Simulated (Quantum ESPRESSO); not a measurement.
Input of a Quantum ESPRESSO 7.5 run:

The input pw.in:

```
&CONTROL
  calculation = 'scf'
  prefix = 'pwscf'
  outdir = './tmp'
  pseudo_dir = './pseudo'
  tprnfor = .true.
  tstress = .true.
  disk_io = 'nowf'
/
&SYSTEM
  ibrav = 0
  nat = 2
  ntyp = 2
  ecutwfc = 45
  ecutrho = 360
  nbnd = 16
  occupations = 'smearing'
  smearing = 'fd'
  degauss = 0.00367493
/
&ELECTRONS
  conv_thr = 4d-10
  electron_maxstep = 120
  mixing_beta = 0.3
/
ATOMIC_SPECIES
Zr    91.2240 zr_pbesol_v1.uspp.F.UPF
B     10.8100 b_pbesol_v1.4.uspp.F.UPF
CELL_PARAMETERS angstrom
   0.0000000000    2.3250000000    2.3250000000
   2.3250000000    0.0000000000    2.3250000000
   2.3250000000    2.3250000000    0.0000000000
ATOMIC_POSITIONS crystal
Zr     0.0000000000    0.0000000000    0.0000000000
B      0.5000000000    0.5000000000    0.5000000000
K_POINTS automatic
10 10 10 0 0 0
HUBBARD {ortho-atomic}
U Zr-4d 1.0
```

Potentials or basis: GBRV 1.5 PBEsol.

Launch:

```console
$ OMP_NUM_THREADS=1 mpirun -n 2 pw.x -nk 2 -in pw.in > pw.out
```

Question: What does it give for the band gap on the k mesh?

Answer: None (metal or under the smearing width).

Question: Predict the pressure.

Answer: 30.6 GPa.

Eigenvalues of the final occupation matrices:
| site | spin | trace | eigenvalues |
| --- | --- | --- | --- |
| Zr 1 4d | each | 1.50 | 0.25 0.25 0.25 0.38 0.38 |

Caveat: the pressure on the cell as given is tens of GPa; U without spin polarisation on a metal has little footing; the U is typed as a test and isn't derived for this compound.

Run time: the PBEsol+U single point behind this (2 atoms in its input) took 8 s of wall time on 2 MPI ranks of Intel Xeon Platinum 8375C (Ice Lake). The host was shared, so the time is rough.
